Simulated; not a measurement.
# AsH₃ (singlet): trial inputs and their diagnosis at scale of all distances = 0.897

2 inputs are run for AsH₃ (singlet) as typed; the log has to tell whether the result can be used and what must change.

Program: an electronic-structure code, Gaussian basis. Level of theory: the settings change from run to run. These are calculated values, not measurements.

14 further runs of the same task are left out: 14 that didn't finish.

## Step 1: The system

The geometry derives from a PBE0/def2-TZVP stationary point (not a proven minimum). All distances are scaled together. No spin-orbit coupling is included. The filled d shell of As may be among the frozen orbitals whatever the setting's name suggests; the logs give the count.

4 atoms, charge 0, spin multiplicity 1.

Atoms are counted from 1 here; the program's logs count them from 0.

Bond lengths: As1–H2 1.365 Å, As1–H3 1.365 Å, As1–H4 1.365 Å. Angles: H2–As1–H3 92.0°, H2–As1–H4 92.0°, H3–As1–H4 92.0°.

## Step 2: Input 1

File in.yaml:

```yaml
crystal:
  periodic: [false, false, false]
  atoms:
    - {symbol: As, position_ang: [0.000162, 0.000016, -0.029489]}
    - {symbol: H, position_ang: [1.129589, 0.012553, 0.736888]}
    - {symbol: H, position_ang: [-0.582023, 0.974879, 0.728007]}
    - {symbol: H, position_ang: [-0.559599, -0.988603, 0.727081]}
basis:
  gaussian: {orbitals: 6-31G}
correlation: {method: sc_nevpt2, electrons: valence, active_space: {window: {electrons: 2, orbitals: 2}, places: [1, 2]}}
```

Command:

```console
dft run in.yaml --threads 1 --pin off --events-out ev --progress --plain --max-ram 2393MiB
```

Standard output:

```text
Error: invalid value for `correlation.active_space`: name one of window, places and ras
```

Run time: 0.03 s. Hardware: 1 thread of Arm Neoverse V1, shared host.

Diagnosis: The run was refused. The active space is defined twice. Fix: keep one definition.

## Step 3: Input 2

File in.yaml:

```yaml
crystal:
  periodic: [false, false, false]
  atoms:
    - {symbol: As, position_ang: [0.000162, 0.000016, -0.029489]}
    - {symbol: H, position_ang: [1.129589, 0.012553, 0.736888]}
    - {symbol: H, position_ang: [-0.582023, 0.974879, 0.728007]}
    - {symbol: H, position_ang: [-0.559599, -0.988603, 0.727081]}
basis:
  gaussian: {orbitals: def2-SVPD}
magnetization: {spin_polarized: true, initial_magnetization: 6}
correlation: {method: mp2, electrons: valence}
```

The command is unchanged.

Standard output:

```text
Functional definition: HF
  name "HF"
  cite "Fock, Z. Phys. 61, 126 (1930) doi:10.1007/BF01340294"
  parent pbe
  exchange = exact_x
  correlation = 0
599 factors; integrals over basis functions are off by at most 9.4e-4 eV
mean field evaluation 1: about -60810.2099 eV, gradient 1.2e1 eV
mean field evaluation 2: about -60810.2124 eV, gradient 1.2e1 eV
mean field evaluation 4: about -60811.4944 eV, gradient 2.2e0 eV
mean field evaluation 8: about -60811.5461 eV, gradient 8.9e-3 eV
mean field -60811.54607677 eV, -2234.7830987748 hartree, gradient 1.1e-6 eV, S^2 12.012264; 0 other end points of the search recorded, 0 dependent functions left out
9 core orbitals not correlated: weight in the atoms' cores, before any rotation towards them, 1.000 or more for the frozen orbitals, at most 0.000 for the correlated occupied ones
reference -60811.54607677 eV, -2234.7830987748 hartree; 12, 6 occupied and 41, 47 virtual orbitals, 599 factors
second order -5.72241983 eV of doubles, -0.00000000 eV of singles
Total energy: -60817.26849659 eV, -2234.9933938247 hartree
```

It took 0.72 s on 1 thread of Arm Neoverse V1, shared host.

What is wrong: The run converged, which proves nothing about the input. Far too many unpaired electrons are asked for. Its energy belongs to the state of multiplicity 7, not to the singlet that was meant. Fix: set initial_magnetization to that of the wanted state.

## Step 4: How the runs ended

```
input                 level      ended                                          cause    time
    1     NEVPT2(2,2)/6-31G    refused              the active space is defined twice  0.03 s
    2  MP2 on UHF/def2-SVPD  converged  far too many unpaired electrons are asked for  0.72 s
```

1 refused, 1 converged. The input that converges on a wrong geometry or spin is the dangerous one: no error points at it, so geometry and ⟨S²⟩ have to be checked.
